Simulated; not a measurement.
# CdS: response to strain

Aim: deform CdS (zz strain of +2 %) and compute stress, forces and field gradients with LAPW, PAW and all-electron datasets made for the crystal.

Computed with an electronic-structure code (DFT PBEsol, scalar-relativistic, unless a step's input says otherwise).

## (1) The system as given

Symmetry: P6_3mc, No. 186, hexagonal system. The conventional cell has a = 4.135 Å, b = 4.135 Å, c = 6.749 Å, α = 90.00°, β = 90.00°, γ = 120.00°. Cd (site symmetry 3m) has 4 S at 2.51 to 2.60 Å as nearest neighbours. S (site symmetry 3m) has 4 Cd at 2.51 to 2.60 Å as nearest neighbours.

Coordinates:

```cif
data_structure
_symmetry_space_group_name_H-M 'P 1'
_symmetry_Int_Tables_number 1
_cell_length_a 4.1348
_cell_length_b 4.1348
_cell_length_c 6.7490
_cell_angle_alpha 90.000
_cell_angle_beta 90.000
_cell_angle_gamma 120.000
_cell_volume 99.93
loop_
_atom_site_label
_atom_site_type_symbol
_atom_site_fract_x
_atom_site_fract_y
_atom_site_fract_z
_atom_site_occupancy
Cd1 Cd 0.33333 0.66667 0.00000 1
Cd2 Cd 0.66667 0.33333 0.50000 1
S1 S 0.33333 0.66667 0.38500 1
S2 S 0.66667 0.33333 0.88500 1
```

Atoms are numbered in the order of the input: Cd1, Cd2, S3, S4.

## (2) After the deformation

Space group P6_3mc before, P6_3mc after.

## (3) LAPW, all electrons

input.yaml

```yaml
crystal:
  lattice:
    - [4.1347992034, 0.0, 0.0]
    - [-2.0673996017, 3.5808411497, 0.0]
    - [0.0, 0.0, 6.88398]
  atoms:
    - { symbol: Cd, position: [0.3333333333, 0.6666666667, 0.0] }
    - { symbol: Cd, position: [0.6666666667, 0.3333333333, 0.5] }
    - { symbol: S, position: [0.3333333333, 0.6666666667, 0.385] }
    - { symbol: S, position: [0.6666666667, 0.3333333333, 0.885] }
kpoints:
  mp_grid: { grid: [7, 7, 4] }
  band_path:
    path:
      - [0.0, 0.0, 0.0]
      - [0.5, 0.0, 0.0]
      - [0.3333333333, 0.3333333333, 0.0]
      - [0.0, 0.0, 0.0]
      - [0.0, 0.0, 0.5]
      - [0.5, 0.0, 0.5]
      - [0.3333333333, 0.3333333333, 0.5]
      - [0.0, 0.0, 0.5]
      - [0.5, 0.0, 0.5]
    npoints: 5
scf:
  occupations: { method: fermi_dirac, width: 0.01 }
hamiltonian:
  xc: pbesol
  pseudopotentials: { kind: all_electron, lapw: { basis_error: 0.001 } }
output:
  forces: true
  stress: true
  eigenvalues: true
```

Started as:

```console
$ dft run input.yaml --threads 1 --pin off --max-ram 6144MiB --backend cpu --events-out ev --progress --plain --runs-dir out
```

The program printed, shortened:

```text
LAPW: plane waves up to 8.084 Å⁻¹, error target 1.0e-3 eV per atom; small_component_spin mean_spin; S in spheres of 1.092 Å, 14 of its electrons in bands, Dirac shells []; Cd in spheres of 1.423 Å, 20 of its electrons in bands, Dirac shells []
[...]
Pseudopotentials: kind: all_electron
Pseudopotential: Cd, LAPW, valence charge 20, Koelling and Harmon's equation, gaussian nucleus
Pseudopotential: S, LAPW, valence charge 14, Koelling and Harmon's equation, gaussian nucleus
Functional definition: PBEsol
[...]
Crystal: 4 atoms, lattice volume = 101.925 Å³
Basis set: ecut = 249.01085685886488 eV, 893 PW (Γ), exchange–correlation at level 2
Bands: 41, of which v1, the nominal top of the filled ones, is band 34 counted from 1 (33 counted from 0)
Symmetry: 12 space group operations
Space group: P63mc (ITA 186), of the structure as read, at distance tolerance 4.7e-5 Å
k-points: 24 of 196 (time reversal used)
[...]
SCF iter   1: F=—  HF=-326024.682180 eV  |F-HF|=—  |Δ(HF+E_count)|=         —  Δρ=3.59e-2  dr2=2.67e0  ethr=3.92e-3  ⟨swp⟩=2.0  Hψ=6701  notcnv=0
[...]
the basis was enlarged: its passes take 73.1 KiB over the memory plan, 1 of 1 planned eigensolver slots
[...]
SCF iter   9: F=-326023.652238 eV  HF=-326023.652238 eV  |F-HF|=2.03e-8  |Δ(HF+E_count)|=   7.99e-7  Δρ=3.09e-6  dr2=1.74e-8  ethr=9.40e-10  ⟨swp⟩=3.0  Hψ=2961  notcnv=0
[...]
NSCF: frozen V_eff on 41 k-points
SCF converged after 9 iterations
Free energy (F): -326023.652238 eV
[...]
E sigma→0 (E₀):  -326023.652238 eV
Fermi energy:    7.776631 eV
[...]
--- Forces (eV/Å), atoms counted from 1 ---
  atom   1  Cd     0.00000000    -0.00000000     0.31337813
  atom   2  Cd     0.00000000     0.00000000     0.31337813
  atom   3  S      0.00000000    -0.00000000    -0.31337797
  atom   4  S     -0.00000000     0.00000000    -0.31337797
[...]
--- Stress (GPa, compression-positive) ---
       -0.335830       0.000000      -0.000000
        0.000000      -0.335830      -0.000000
       -0.000000      -0.000000      -3.707479
  P = ⅓ Tr σ = -1.4597 GPa (-14.597 kbar)
--- Band table (eV; the first three rows and the last of 24) ---
[...]
```

Wall time 54 s (1 thread of Arm Neoverse V2, shared host); peak memory 0.38 GiB.

Read from it: pressure -1.46 GPa; gap 1.03 eV, direct at Γ; largest force 0.313 eV/Å.

## (4) Frozen-core PAW

input.yaml

```yaml
crystal:
  lattice:
    - [4.1347992034, 0.0, 0.0]
    - [-2.0673996017, 3.5808411497, 0.0]
    - [0.0, 0.0, 6.88398]
  atoms:
    - { symbol: Cd, position: [0.3333333333, 0.6666666667, 0.0] }
    - { symbol: Cd, position: [0.6666666667, 0.3333333333, 0.5] }
    - { symbol: S, position: [0.3333333333, 0.6666666667, 0.385] }
    - { symbol: S, position: [0.6666666667, 0.3333333333, 0.885] }
kpoints:
  mp_grid: { grid: [7, 7, 4] }
scf:
  occupations: { method: fermi_dirac, width: 0.01 }
hamiltonian:
  xc: pbesol
  pseudopotentials: { kind: paw }
output:
  forces: true
  stress: true
  eigenvalues: true
  efg: { contact_densities: true }
  write_density: true
  write_potential: true
  elf: true
  volumetric_format: npy
```

Started as:

```console
$ dft run input.yaml --threads 1 --pin off --max-ram 6144MiB --backend cpu --events-out ev --progress --plain --runs-dir out
```

The program printed:

```text
Cd: output.efg is read without spin–orbit coupling, which moves field gradients at and beside such atoms by some per cent and up to a factor of two; PAW files take it under magnetization.noncollinear and magnetization.spin_orbit
Engine: dft
Pseudopotentials: kind: paw
Pseudopotential: Cd, paw, valence charge 20, recommended cutoff 420 eV (normal)
Pseudopotential: S, paw, valence charge 6, recommended cutoff 420 eV (normal)
[... 1 set-up line as earlier in the session ...]
  exchange = pbesol_x
  correlation = pbesol_c
Crystal: 4 atoms, lattice volume = 101.925 Å³
Basis set: ecut = 420 eV, 1979 PW (Γ), exchange–correlation on 60×60×96 points (8 copies of the dense FFT grid, shifted against one another)
Bands: 32, of which v1, the nominal top of the filled ones, is band 26 counted from 1 (25 counted from 0)
[... 2 set-up lines as earlier in the session ...]
k-points: 24 of 196 (time reversal used)
Non-local potential: Cd, projectors of the file, l = 0: 3, l = 1: 2, l = 2: 2, l = 3: 1
Non-local potential: S, projectors of the file, l = 0: 2, l = 1: 2, l = 2: 2
PAW form: soft (Blöchl's): semilocal exchange-correlation on the pseudo side does not see the compensation charge
PAW frozen core: Cd, regenerated for the run's functional, and the local potential with it (the file was generated under x = pbe(κ = 0.804, μ = 0.2195149727645171), c = pbe(β = 0.06672455060314922))
PAW frozen core: S, regenerated for the run's functional, and the local potential with it (the file was generated under x = pbe(κ = 0.804, μ = 0.2195149727645171), c = pbe(β = 0.06672455060314922))
PAW one-centre angular grid: Cd, 590 points (default); XC on 64 Gauss nodes
PAW one-centre angular grid: S, 110 points (default); XC on 64 Gauss nodes
Initial density: superposition of atomic densities (neutral atoms: chi_scale 0, normalization atom), corrected by the library's trained network
Initial wavefunctions: pseudopotential atomic-orbital guess
Functional: x = pbesol(κ = 0.804, μ = 0.12345679012345678), c = pbesol(β = 0.046)
SCF iter   1: F=—  HF=-18140.408997 eV  |F-HF|=—  |Δ(HF+E_count)|=         —  Δρ=5.20e-3  dr2=3.78e-2  ethr=1.77e-3  ⟨swp⟩=6.2  Hψ=3155  notcnv=0
preconditioner: auto → Resta (q_TF=auto, 2.439 Å⁻¹)  ε∞=4.7  [insulator: Δε(μ)=0.957 eV  Ē_g=11.425 eV  σ=0.010 eV  W_gap=1.00  n_scr=22 (ndim 8)  ℏωp=22.1 eV  f_vac=0.136  D(μ)=0.00/eV (n_scr^D=0)  ε∞_Penn≈4.7]
SCF iter   2: F=—  HF=-18140.399640 eV  |F-HF|=—  |Δ(HF+E_count)|=   9.36e-3  Δρ=1.96e-3  dr2=6.31e-3  ethr=7.26e-5  ⟨swp⟩=2.8  Hψ=1444  notcnv=0  defer=40
SCF iter   3: F=—  HF=-18140.398050 eV  |F-HF|=—  |Δ(HF+E_count)|=   1.59e-3  Δρ=4.65e-4  dr2=2.58e-4  ethr=1.21e-5  ⟨swp⟩=2.0  Hψ=1219  notcnv=0  defer=40
SCF iter   4: F=—  HF=-18140.398122 eV  |F-HF|=—  |Δ(HF+E_count)|=   7.24e-5  Δρ=1.97e-4  dr2=5.71e-5  ethr=4.96e-7  ⟨swp⟩=2.9  Hψ=1198  notcnv=0  defer=40
SCF iter   5: F=—  HF=-18140.398145 eV  |F-HF|=—  |Δ(HF+E_count)|=   2.24e-5  Δρ=5.20e-5  dr2=3.77e-6  ethr=1.10e-7  ⟨swp⟩=2.5  Hψ=1230  notcnv=0  defer=40
SCF iter   6: F=—  HF=-18140.398153 eV  |F-HF|=—  |Δ(HF+E_count)|=   7.91e-6  Δρ=1.44e-5  dr2=2.91e-7  ethr=7.25e-9  ⟨swp⟩=2.0  Hψ=1160  notcnv=0  defer=40
SCF iter   7: F=-18140.398153 eV  HF=-18140.398153 eV  |F-HF|=4.44e-8  |Δ(HF+E_count)|=   6.99e-7  Δρ=3.22e-6  dr2=1.50e-8  ethr=1.92e-10  ⟨swp⟩=12.6  Hψ=5364  notcnv=0
SCF 1 converged in 7 iterations: F = -18140.398153 eV  dr2 = 1.50e-8
SCF converged after 7 iterations
Free energy (F): -18140.398153 eV
Harris-Foulkes:  -18140.398153 eV  (|F-HF|=4.44e-8)
Internal energy: -18140.398153 eV  (E = F + TS)
E sigma→0 (E₀):  -18140.398153 eV
Fermi energy:    6.959698 eV
--- Per-component energies (eV) ---
  E_band       = -1033.946658
  E_kinetic    = 1221.363211
  E_local      = -8119.450502  (includes V_loc(G=0)·N_el)
  E_nonlocal   = 130.935639
  E_hartree    = 3719.111100
  E_xc         = -541.802233
  E_vxc        = -615.014355  (∫ρ·V_xc dr)
  E_paw        = -9196.635153  (= ΣΔE_a)
  E_vpaw       = -1090.004392  (= ΣTr[D̂ρ^β])
  E_aug_tail   = 0.000029  (compensation charges beyond the density's cutoff)
  E_ewald      = -5354.728063
  E_core_change = 0.807818  (= ΣΔE_core)
  E_smearing   = -0.000000  (= −TS)
  E_closure    = 0.000000  (closes the sum)
  Σ components = -18140.398153   (vs F -18140.398153, Δ=0.00e0)
--- Forces (eV/Å), atoms counted from 1 ---
  atom   1  Cd     0.00000000     0.00000000     0.31287572
  atom   2  Cd    -0.00000000    -0.00000000     0.31287572
  atom   3  S     -0.00000000     0.00000000    -0.31286472
  atom   4  S     -0.00000000    -0.00000000    -0.31286472
  max |Σ_I F_I| component: 2.20e-5 eV/Å
--- Stress (GPa, compression-positive) ---
       -0.360878       0.000000       0.000000
        0.000000      -0.360878       0.000000
        0.000000       0.000000      -3.729703
  P = ⅓ Tr σ = -1.4838 GPa (-14.838 kbar)
--- PAW observables at the nuclei: V_zz in 10²¹ V/m², potentials from the cell's mean, atoms counted from 1 ---
  atom   1  Cd V_zz =    +4.422466   η = 0.0000   by run symmetry: allowed
            electrostatic potential = -7703.579941 V   contact ρ = 1034374.106774 e/Å³
  atom   2  Cd V_zz =    +4.422466   η = 0.0000   by run symmetry: allowed
            electrostatic potential = -7703.579941 V   contact ρ = 1034374.106774 e/Å³
  atom   3  S  V_zz =    -0.505167   η = 0.0000   by run symmetry: allowed
            electrostatic potential = -1633.007946 V   contact ρ = 19699.810329 e/Å³
  atom   4  S  V_zz =    -0.505167   η = 0.0000   by run symmetry: allowed
            electrostatic potential = -1633.007946 V   contact ρ = 19699.810329 e/Å³
--- Band table (eV; the first three rows and the last of 24) ---
  k-point 0: bands = ["-94.7184", "-94.7184", "-55.8234", "-55.8229", "-55.8190", "-55.8190", "-55.8189", "-55.8189", "-5.8047", "-5.4179", "-1.2209", "-1.2209", "-1.1598", "-1.1598", "-1.1268", "-0.7794", "-0.7794", "-0.6986", "-0.6986", "-0.3852", "2.2727", "5.8038", "5.8038", "6.3529", "6.4430", "6.4430", "7.4695", "9.0911", "12.8788", "12.8799", "12.8799", "13.7418"]
  k-point 1: bands = ["-94.7184", "-94.7184", "-55.8233", "-55.8230", "-55.8189", "-55.8189", "-55.8189", "-55.8189", "-5.7474", "-5.4732", "-1.2141", "-1.2141", "-1.1710", "-1.1710", "-1.0817", "-0.7657", "-0.7657", "-0.7085", "-0.7085", "-0.6033", "2.8153", "5.3682", "5.8926", "5.8926", "6.3442", "6.3442", "8.3521", "9.1545", "12.4397", "12.9456", "12.9456", "13.1678"]
  k-point 2: bands = ["-94.7184", "-94.7184", "-55.8232", "-55.8232", "-55.8189", "-55.8189", "-55.8189", "-55.8189", "-5.6093", "-5.6093", "-1.1947", "-1.1947", "-1.1947", "-1.1947", "-0.9142", "-0.9142", "-0.7352", "-0.7352", "-0.7352", "-0.7352", "4.0063", "4.0063", "6.1134", "6.1134", "6.1134", "6.1134", "9.1084", "9.1084", "12.3253", "12.3253", "13.1994", "13.1994"]
  k-point 23: bands = ["-94.7184", "-94.7184", "-55.8231", "-55.8231", "-55.8193", "-55.8193", "-55.8192", "-55.8192", "-5.2904", "-5.2904", "-1.0116", "-1.0116", "-0.9744", "-0.9744", "-0.8094", "-0.8094", "-0.7445", "-0.7445", "-0.2570", "-0.2570", "2.4805", "2.4805", "4.1341", "4.1341", "5.3214", "5.3214", "10.5551", "10.5551", "12.3591", "12.3591", "12.8810", "12.8810"]
```

Wall time 9.2 s (1 thread of Arm Neoverse V2, shared host); peak memory 0.38 GiB.

Result: pressure -1.48 GPa; gap on the k mesh 1.03 eV; largest force 0.313 eV/Å; Vzz Cd1 4.42 (η = 0.00), S3 -0.51 (η = 0.00) (10²¹ V/m²).

Density in a lattice plane of the grid's cell (edges 4.13 and 6.88 Å, at 0.333 of the third edge), which holds Cd and S.

Values in e/Å³, 12 rows by 8 columns:
```
 0.22  0.14  0.15  0.32  0.99  0.59  0.94  0.74
 0.15  0.06  0.08  0.24  0.86  0.94  1.06  0.61
 0.07  0.03  0.03  0.10  0.34  0.67  0.58  0.24
 0.04  0.02  0.02  0.06  0.19  0.38  0.33  0.14
 0.09  0.05  0.06  0.14  1.19  6.18  4.29  0.53
 0.18  0.14  0.14  0.27  3.90 22.14 15.36  1.42
 0.22  0.25  0.24  0.24  1.20  6.18  4.29  0.56
 0.15  0.20  0.19  0.13  0.15  0.28  0.24  0.13
 0.07  0.09  0.09  0.06  0.04  0.04  0.04  0.04
 0.04  0.06  0.05  0.04  0.03  0.03  0.03  0.03
 0.09  0.12  0.11  0.08  0.10  0.14  0.13  0.09
 0.18  0.21  0.20  0.21  0.46  0.79  0.71  0.35
```
Columns run along the first of these edges and rows up along the second, over one cell in 8 and 12 even steps from the bottom left corner. Atoms in the plane (fractional): Cd at (0.67, 0.50), S at (0.67, 0.89).

ELF in the same plane.

Ten even steps from ' ' (0.02) to '@' (0.88):
```
--........==%%@@%%++**@@@@##
==......::**@@@@++    ##@@%%
++..  ..::**@@@@**..::##@@%%
==..    ::++%%@@@@@@@@@@@@##
::      ..--**%%@@@@@@@@##++
          ..::--========--::
            ................
..        ....::======--::..
..::::::....::==**%%##++--..
::==++++--..::==##@@@@**==::
--**####++::..==**%%##++--..
==######**--..::==++==--::::
++**####**==....::::::::..::
==++****++--..............::
::--====--::              ..
  ........                  
    ....                    
..............::--====--::..
............--**##%%%%##++--
::........--**@@@@@@@@@@%%++
```
Columns run along the first of these edges and rows up along the second, over one cell in 14 and 20 even steps from the bottom left corner. Atoms in the plane (fractional): Cd at (0.67, 0.50), S at (0.67, 0.89).

Both are smooth fields of the valence electrons: close to the nuclei they are not physical.

The highest ELF values outside the cores: 0.89 in the shell around S, 0.9 Å from S.

(Part 1 of 2 ends here.)
